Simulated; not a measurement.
# Cs3IO: normal modes, part 4 of 4

The task, for Cs3IO: relax the cell and compute the harmonic modes.

DFT PBE, scalar-relativistic, plane waves, PAW. Earlier steps stand in the parts before.

## Step 6: Changed: ecutwfc 500 eV, occupations.method tetrahedron, width left out

File input.yaml:

```yaml
crystal:
  lattice:
    - [8.3041543099, 0.0, 0.0]
    - [-4.152077155, 7.1916085893, 0.0]
    - [0.0, 0.0, 7.303421457]
  atoms:
    - { symbol: Cs, position: [0.3037801275, 0.1518900638, 0.75] }
    - { symbol: Cs, position: [0.6962198725, 0.8481099362, 0.25] }
    - { symbol: Cs, position: [0.8481099362, 0.1518900638, 0.75] }
    - { symbol: Cs, position: [0.1518900638, 0.8481099362, 0.25] }
    - { symbol: Cs, position: [0.8481099362, 0.6962198725, 0.75] }
    - { symbol: Cs, position: [0.1518900638, 0.3037801275, 0.25] }
    - { symbol: I, position: [0.6666666667, 0.3333333333, 0.25] }
    - { symbol: I, position: [0.3333333333, 0.6666666667, 0.75] }
    - { symbol: O, position: [0.0, 0.0, 0.5] }
    - { symbol: O, position: [0.0, 0.0, 0.0] }
basis:
  ecutwfc: "500 eV"
kpoints:
  mp_grid: { grid: [6, 6, 4] }
hamiltonian:
  xc: pbe
scf:
  occupations: { method: tetrahedron }
output:
  forces: true
  eigenvalues: true
  stress: true
```

The run is started by

```sh
dft run input.yaml --threads 2 --pin off --max-ram 5120MiB --backend cpu --events-out ev --progress --plain --runs-dir out
```

The program printed:

```text
Warning: output.forces, output.stress, relax.cell or npt_langevin: where a Kohn–Sham band that disperses or a degenerate level is filled in part under the method tetrahedron, the forces or the stress that this run publishes need not agree with its energy (scf.occupations.method in the input reference, under Limitations); prefer a smearing scheme for the forces or the stress
Warning: RAYON_NUM_THREADS=2 ignored (pool sized by the plan → 2); use --threads N
band count auto-derived: 61 (N_el = 100.0; filled up to band 50; 60 by the electrons, moments and atoms)
Engine: dft, aarch64-unknown-linux-gnu
Pseudopotentials: kind: paw
Pseudopotential: Cs, paw, valence charge 9, recommended cutoff 420 eV (normal), Cs.paw
Pseudopotential: I, paw, valence charge 17, recommended cutoff 420 eV (normal), I.paw
Pseudopotential: O, paw, valence charge 6, recommended cutoff 420 eV (normal), O.paw
Functional definition: PBE
  parameter kappa = 0.804
  parameter beta = 0.06672455060314922
  exchange = pbe_x(kappa = kappa, mu = beta*pi^2/3)
  correlation = pbe_c(beta = beta)
Crystal: 10 atoms, lattice volume = 436.162 Å³
Basis set: ecut = 500 eV, 11067 PW (Γ), exchange–correlation on 128×128×108 points (8 copies of the dense FFT grid, shifted against one another)
Bands: 61, of which v1, the nominal top of the filled ones, is band 50 counted from 1 (49 counted from 0)
Symmetry: 24 space group operations
Space group: P63/mmc (ITA 194), of the structure as read, at distance tolerance 7.6e-5 Å
k-points: 21 of 144
Non-local potential: Cs, projectors of the file, l = 0: 3, l = 1: 2, l = 2: 2, l = 3: 2
Non-local potential: I, projectors of the file, l = 0: 2, l = 1: 2, l = 2: 2, l = 3: 2
Non-local potential: O, projectors of the file, l = 0: 2, l = 1: 2, l = 2: 1
PAW form: soft (Blöchl's): semilocal exchange-correlation on the pseudo side does not see the compensation charge
PAW one-centre angular grid: Cs, 194 points (default); XC on 64 Gauss nodes
PAW one-centre angular grid: I, 590 points (default); XC on 64 Gauss nodes
PAW one-centre angular grid: O, 110 points (default); XC on 64 Gauss nodes
Initial density: superposition of atomic densities (neutral atoms: chi_scale 0, normalization atom), corrected by the library's trained network
Initial wavefunctions: pseudopotential atomic-orbital guess
Functional: x = pbe(κ = 0.804, μ = 0.2195149727645171), c = pbe(β = 0.06672455060314922)
SCF iter   1: F=—  HF=-50193.056030 eV  |F-HF|=—  |Δ(HF+E_count)|=         —  Δρ=1.71e-3  dr2=2.96e-2  ethr=1.77e-3  ⟨swp⟩=10.9  Hψ=6854  notcnv=0  defer=5
preconditioner: auto → Resta (q_TF=auto, 2.134 Å⁻¹)  ε∞=3.1  [insulator: Δε(μ)=1.665 eV  Ē_g=10.091 eV  n_scr=70 (ndim 8)  ℏωp=14.7 eV  f_vac=0.086  ε∞_Penn≈3.1]
SCF iter   2: F=—  HF=-50193.054387 eV  |F-HF|=—  |Δ(HF+E_count)|=   1.64e-3  Δρ=1.63e-3  dr2=1.12e-2  ethr=2.96e-5  ⟨swp⟩=4.0  Hψ=2918  notcnv=0  defer=93
SCF iter   3: F=—  HF=-50193.053520 eV  |F-HF|=—  |Δ(HF+E_count)|=   8.67e-4  Δρ=6.96e-4  dr2=3.12e-3  ethr=1.12e-5  ⟨swp⟩=2.2  Hψ=2052  notcnv=0  defer=93
SCF iter   4: F=—  HF=-50193.053599 eV  |F-HF|=—  |Δ(HF+E_count)|=   7.89e-5  Δρ=3.11e-4  dr2=7.33e-4  ethr=3.12e-6  ⟨swp⟩=2.2  Hψ=1518  notcnv=0  defer=93
SCF iter   5: F=—  HF=-50193.053761 eV  |F-HF|=—  |Δ(HF+E_count)|=   1.62e-4  Δρ=8.35e-5  dr2=5.59e-5  ethr=7.33e-7  ⟨swp⟩=3.9  Hψ=1880  notcnv=0  defer=93
SCF iter   6: F=—  HF=-50193.053916 eV  |F-HF|=—  |Δ(HF+E_count)|=   1.56e-4  Δρ=1.38e-5  dr2=2.20e-6  ethr=5.59e-8  ⟨swp⟩=4.2  Hψ=2275  notcnv=0  defer=93
SCF iter   7: F=—  HF=-50193.053918 eV  |F-HF|=—  |Δ(HF+E_count)|=   2.18e-6  Δρ=5.37e-6  dr2=2.05e-7  ethr=2.20e-9  ⟨swp⟩=4.1  Hψ=2404  notcnv=0  defer=93
SCF iter   8: F=-50193.053919 eV  HF=-50193.053919 eV  |F-HF|=4.74e-9  |Δ(HF+E_count)|=   1.59e-7  Δρ=1.66e-6  dr2=1.02e-8  ethr=1.00e-10  ⟨swp⟩=10.1  Hψ=5751  notcnv=0
SCF 1 converged in 8 iterations: F = -50193.053919 eV  dr2 = 1.02e-8
SCF converged after 8 iterations
Stability not checked: this state was not tested for a lower state beside it, because cold or Methfessel-Paxton smearing, or corrected tetrahedra, fill the levels in a way that the test cannot read (fill_not_monotonic; see scf.lower_state_search)
Free energy (F): -50193.053919 eV
Harris-Foulkes:  -50193.053919 eV  (|F-HF|=4.74e-9)
Internal energy: -50193.053919 eV  (E = F + TS)
E sigma→0 (E₀):  -50193.053919 eV
Fermi energy:    4.885264 eV
--- Per-component energies (eV) ---
  E_band       = -1100.043261
  E_kinetic    = 1583.948387
  E_local      = -7385.063994  (includes V_loc(G=0)·N_el)
  E_nonlocal   = 97.239944
  E_hartree    = 3422.402872
  E_xc         = -1454.678464
  E_vxc        = -1211.106082  (∫ρ·V_xc dr)
  E_paw        = -40349.138262  (= ΣΔE_a)
  E_vpaw       = -1029.863732  (= ΣTr[D̂ρ^β])
  E_aug_tail   = 0.001984  (compensation charges beyond the density's cutoff)
  E_ewald      = -6107.766386
  E_smearing   = -0.000000  (= −TS)
  E_closure    = -0.000000  (closes the sum)
  Σ components = -50193.053919   (vs F -50193.053919, Δ=0.00e0)
--- Forces (eV/Å), atoms counted from 1 ---
  atom   1  Cs     0.00190572     0.00110027     0.00000000
  atom   2  Cs    -0.00190572    -0.00110027     0.00000000
  atom   3  Cs    -0.00190572     0.00110027     0.00000000
  atom   4  Cs     0.00190572    -0.00110027     0.00000000
  atom   5  Cs     0.00000000    -0.00220054     0.00000000
  atom   6  Cs    -0.00000000     0.00220054     0.00000000
  atom   7  I      0.00000000     0.00000000     0.00000000
  atom   8  I      0.00000000     0.00000000     0.00000000
  atom   9  O      0.00000000     0.00000000     0.00000000
  atom  10  O      0.00000000     0.00000000    -0.00000000
  max |Σ_I F_I| component: 1.45e-18 eV/Å
--- Stress (GPa, compression-positive) ---
        0.049003      -0.000000       0.000000
       -0.000000       0.049003       0.000000
        0.000000       0.000000       0.046287
  P = ⅓ Tr σ = 0.0481 GPa (0.481 kbar)
--- Band table (eV; the first three rows and the last of 21) ---
  k-point 0: bands = ["-39.8868", "-39.8868", "-39.8868", "-39.8868", "-39.8836", "-39.8836", "-39.8835", "-39.8835", "-39.8830", "-39.8830", "-16.6679", "-16.5391", "-16.4760", "-16.4760", "-16.4261", "-16.4261", "-9.6761", "-9.6753", "-7.4585", "-7.4491", "-4.0520", "-3.8662", "-3.8662", "-3.8038", "-3.8038", "-3.5730", "-3.5730", "-3.5296", "-3.5155", "-3.2947", "-3.0920", "-3.0688", "-3.0688", "-3.0588", "-2.9180", "-2.9180", "-2.8338", "-2.8338", "2.3892", "2.4661", "2.4661", "2.4684", "2.5377", "2.5377", "4.5494", "4.7353", "4.7353", "4.7529", "4.7529", "4.8853", "6.4782", "7.7572", "7.7572", "7.9238", "7.9238", "7.9267", "8.0485", "8.5797", "8.5984", "8.5984", "9.7369"]
  k-point 1: bands = ["-39.8868", "-39.8868", "-39.8868", "-39.8868", "-39.8836", "-39.8836", "-39.8835", "-39.8835", "-39.8830", "-39.8830", "-16.6495", "-16.5585", "-16.4687", "-16.4687", "-16.4334", "-16.4334", "-9.6743", "-9.6738", "-7.4584", "-7.4513", "-3.9996", "-3.9293", "-3.9293", "-3.8593", "-3.8593", "-3.6267", "-3.4289", "-3.4195", "-3.4195", "-3.2661", "-3.1228", "-3.1103", "-3.0866", "-3.0866", "-2.9078", "-2.9078", "-2.8472", "-2.8472", "2.3678", "2.4392", "2.4755", "2.4755", "2.5357", "2.5357", "4.6351", "4.6965", "4.6965", "4.7456", "4.7456", "4.7748", "6.9055", "7.8321", "7.8321", "7.8431", "7.8431", "7.9293", "8.3262", "8.4071", "8.8073", "8.8073", "9.1962"]
  k-point 2: bands = ["-39.8868", "-39.8868", "-39.8868", "-39.8868", "-39.8836", "-39.8836", "-39.8836", "-39.8836", "-39.8830", "-39.8830", "-16.6044", "-16.6044", "-16.4511", "-16.4511", "-16.4511", "-16.4511", "-9.6724", "-9.6724", "-7.4559", "-7.4559", "-3.9382", "-3.9382", "-3.9382", "-3.9382", "-3.8343", "-3.8343", "-3.2532", "-3.2532", "-3.2007", "-3.2007", "-3.2007", "-3.2007", "-3.1955", "-3.1955", "-2.8790", "-2.8790", "-2.8790", "-2.8790", "2.3786", "2.3786", "2.5084", "2.5084", "2.5084", "2.5084", "4.7023", "4.7023", "4.7023", "4.7023", "4.7082", "4.7082", "7.6164", "7.6164", "7.8683", "7.8683", "7.8683", "7.8683", "8.6134", "8.6134", "8.7662", "8.7662", "8.7662"]
  k-point 20: bands = ["-39.8868", "-39.8868", "-39.8868", "-39.8868", "-39.8835", "-39.8835", "-39.8835", "-39.8835", "-39.8830", "-39.8830", "-16.5844", "-16.5844", "-16.4723", "-16.4723", "-16.4513", "-16.4513", "-9.6695", "-9.6695", "-7.4720", "-7.4720", "-3.8405", "-3.8405", "-3.8137", "-3.8137", "-3.6309", "-3.6309", "-3.3108", "-3.3108", "-3.2260", "-3.2260", "-3.2086", "-3.2086", "-3.2079", "-3.2079", "-3.1453", "-3.1453", "-2.9631", "-2.9631", "2.2787", "2.2787", "2.3036", "2.3036", "2.4310", "2.4310", "4.7164", "4.7164", "4.7352", "4.7352", "4.8396", "4.8396", "8.1001", "8.1001", "8.6038", "8.6038", "8.7164", "8.7164", "8.8135", "8.8135", "9.1048", "9.1048", "9.4510"]
```

Run time: 24 s. Hardware: 2 threads of Arm Neoverse V1, shared host; peak memory 1.1 GiB.

| run | ending | energy change | pressure (GPa) | gap (eV) | force (eV/Å) | cycles | time |
| --- | --- | --- | --- | --- | --- | --- | --- |
| step 5 | converged | 0 | 0.0 | 1.59 | 0.00 | 8 | 27 s |
| variant | converged | -1.3 meV/atom (σ→0) | 0.0 | 1.59 | 0.00 | 8 | 24 s |

Changing the cutoff and smearing moves the energy by -1.3 meV/atom (σ→0 values). 

## Step 7: Harmonic modes of this cell

File input.yaml:

```yaml
crystal:
  lattice:
    - [8.3041543099, 0.0, 0.0]
    - [-4.152077155, 7.1916085893, 0.0]
    - [0.0, 0.0, 7.303421457]
  atoms:
    - { symbol: Cs, position: [0.3037801275, 0.1518900638, 0.75] }
    - { symbol: Cs, position: [0.6962198725, 0.8481099362, 0.25] }
    - { symbol: Cs, position: [0.8481099362, 0.1518900638, 0.75] }
    - { symbol: Cs, position: [0.1518900638, 0.8481099362, 0.25] }
    - { symbol: Cs, position: [0.8481099362, 0.6962198725, 0.75] }
    - { symbol: Cs, position: [0.1518900638, 0.3037801275, 0.25] }
    - { symbol: I, position: [0.6666666667, 0.3333333333, 0.25] }
    - { symbol: I, position: [0.3333333333, 0.6666666667, 0.75] }
    - { symbol: O, position: [0.0, 0.0, 0.5] }
    - { symbol: O, position: [0.0, 0.0, 0.0] }
basis:
  ecutwfc: 420
kpoints:
  mp_grid: { grid: [6, 6, 4] }
hamiltonian:
  xc: pbe
scf:
  occupations: { method: gaussian, width: 0.05 }
output:
  eigenvalues: true
phonons:
  method: fd
  supercell: [1, 1, 1]
  amplitude: 0.02
  eigenvectors: true
  dielectric: false
```

The run is started by

```sh
dft run input.yaml --threads 2 --pin off --max-ram 5120MiB --backend cpu --events-out ev --progress --plain --runs-dir out
```

The program printed, cut to the lines that bear on the results:

```text
Warning: RAYON_NUM_THREADS=2 ignored (pool sized by the plan → 2); use --threads N
[...]
Pseudopotentials: kind: paw
Pseudopotential: Cs, paw, valence charge 9, recommended cutoff 420 eV (normal), Cs.paw
Pseudopotential: I, paw, valence charge 17, recommended cutoff 420 eV (normal), I.paw
Pseudopotential: O, paw, valence charge 6, recommended cutoff 420 eV (normal), O.paw
Functional definition: PBE
[...]
Crystal: 10 atoms, lattice volume = 436.162 Å³
[...]
  ASR residual per site (eV/Å²): 3.61e-4 3.61e-4 3.61e-4 3.61e-4 4.27e-4 4.27e-4 5.19e-5 5.19e-5 8.25e-4 8.25e-4
  Γ frequencies (cm⁻¹): 0.00 0.00 0.00 22.78 24.60 27.14 31.36 31.48 31.48 34.54 34.54 39.20 39.20 48.83 48.83 53.87 53.87 62.21 62.21 68.04 68.04 81.09 88.84 103.92 134.62 134.62 165.50 237.75 237.75 296.01
  density of states and harmonic sums: on the 9×9×9 q-mesh, interpolated from the force constants of a 1×1×1 supercell (no non-analytic term)
  largest difference from the sums on the solved wave vectors: F 9.52e-1 eV, S 1.21e-3 and C_V 2.58e-4 eV/K
[...]
```

Wall time 7.6 min (2 threads of Arm Neoverse V1, shared host); peak memory 1.7 GiB.

Wavenumbers in cm⁻¹, from the file of eigenvectors (i: imaginary; no LO–TO term): 1: 0, 2: 0, 3: 0, 4: 23, 5: 25, 6: 27, 7: 31, 8: 31, 9: 31, 10: 35, 11: 35, 12: 39, 13: 39, 14: 49, 15: 49, 16: 54, 17: 54, 18: 62, 19: 62, 20: 68, 21: 68, 22: 81, 23: 89, 24: 104, 25: 135, 26: 135, 27: 166, 28: 238, 29: 238, 30: 296. Three modes near zero are the rigid translations.

## Step 8: Summary of results

The summary covers parts 1 to 4. Changes of volume or cell count from the first structure of part 1.

| quantity | value |
| --- | --- |
| relaxed cell | a = 8.304 Å, b = 8.304 Å, c = 7.303 Å, α = 90.00°, β = 90.00°, γ = 120.00° |
| space group (0.01 Å) | P6_3/mmc (No. 194) |
| volume | 43.62 Å³/atom |
| formation energy (elements from runs with the same settings, not shown) | -1.27 eV/atom |
| modes | 30 from 0 to 296 cm⁻¹ |
| step 4, run with mp_grid.grid [9, 9, 6], lower_state_search standard, n_extra_bands 1 (against step 3) | 0.0 meV/atom |
| step 6, run with ecutwfc 500 eV, occupations.method tetrahedron, width left out (against step 5) | -1.3 meV/atom |

**Reading.** The cell grew by 6.1 % in volume on relaxing. No mode of this cell is imaginary beyond 10 cm⁻¹; other wave vectors were not probed. Spin-orbit coupling is left out, which matters for the bands of I.
